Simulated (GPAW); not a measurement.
Runs of GPAW 26.7.0 on Zr3S2. Symmetry: R32, No. 155, trigonal system. The conventional cell has a = 5.805 Å, b = 5.805 Å, c = 10.463 Å, α = 90.00°, β = 90.00°, γ = 120.00°. Zr (site symmetry 2) is surrounded by 4 S at 2.61 to 2.62 Å. Around S (site symmetry 3) lie 6 Zr at 2.61 to 2.62 Å. The cell comes from a database or a generator and needn't be the stable form of this composition.

```tsv
task	level	potentials or basis	cell	k mesh	cutoff (eV)	maxiter	optimizer	fmax	max steps	convergence	gap on the mesh (eV)	pressure (GPa)	relaxed volume (Å³/atom)	largest force (eV/Å)
relaxation of cell and atoms	PBEsol+D4	PAW data sets generated in the run's folder for this functional, pw	relaxed	4 × 4 × 4	600	150	BFGS	0.02 eV/Å	60	density=1e-05 forces=0.0001	none	0.0	19.22	0.01
relaxation of cell and atoms	PBEsol+D3(BJ)+ATM	PAW data sets generated in the run's folder for this functional, pw	relaxed	4 × 4 × 4	600	150	BFGS	0.02 eV/Å	60	density=1e-05 forces=0.0001	none	0.0	(d)	0.02
relaxation of cell and atoms	PBEsol+D3	PAW data sets generated in the run's folder for this functional, pw	relaxed	4 × 4 × 4	600	150	BFGS	0.02 eV/Å	60	density=1e-05 forces=0.0001	none	0.0	19.07	0.01
band structure	LDA	the program's PAW data sets (release 1.2.1) made for this functional, pw	as given	4 × 4 × 4	600	150	-	-	-	-	-	-8.2	-	0.16
relaxation of cell and atoms	PBEsol+D3(BJ)	PAW data sets generated in the run's folder for this functional, pw	relaxed	4 × 4 × 4	600	150	BFGS	0.02 eV/Å	60	density=1e-05 forces=0.0001	none	0.0	(c)	0.02
single point	LDA	the program's PAW data sets (release 1.2.1) made for this functional, pw	as given	5 × 5 × 5	450	120	-	-	-	default	none	-8.8	-	0.20
single point	PBEsol	PAW data sets generated in the run's folder for this functional, pw	as given	6 × 6 × 6	600	150	-	-	-	-	none	(b)	-	0.14
band structure	PBE	GPAW PAW data sets (gpaw-data 1.2.1), pw	as given	4 × 4 × 4	600	150	-	-	-	-	-	(a)	-	0.05
```

Alike in all rows: no spin polarisation; smearing fermi-dirac 0.05 eV.

**Question.** Estimate the missing entries.

**Answer.** (a) -1.4; (b) -5.5; (c) 18.81; (d) 18.89.

Caveats: the real-space grid changes only in steps as the cell moves (some runs); pairwise dispersion overbinds metals, which lowers pressure and volume (some runs); the cutoff is short for stress and forces, so pressures can be off by a GPa or more (some runs).

A k mesh can miss the band edges, and the runs leave out spin-orbit coupling on Zr.

A gap of «none» marks a metal or a gap under the smearing width.

Not every run made on this cell is shown here.

Cost: 8 timed runs behind this (inputs of 5 atoms) needed 35 s to 5.4 min of wall time each (median 3.4 min), on one thread of various Arm Neoverse and Intel Xeon processors. Among them: LDA single point, 35 s; PBEsol single point, 84 s; PBEsol+D4 cell relaxation, 3.2 min; PBEsol+D3(BJ) cell relaxation, 3.5 min; LDA band structure, 4.5 min; PBE band structure, 5.4 min. The times give a sense of scale, and aren't a controlled comparison. The hosts were shared with other jobs, which can slow a run.
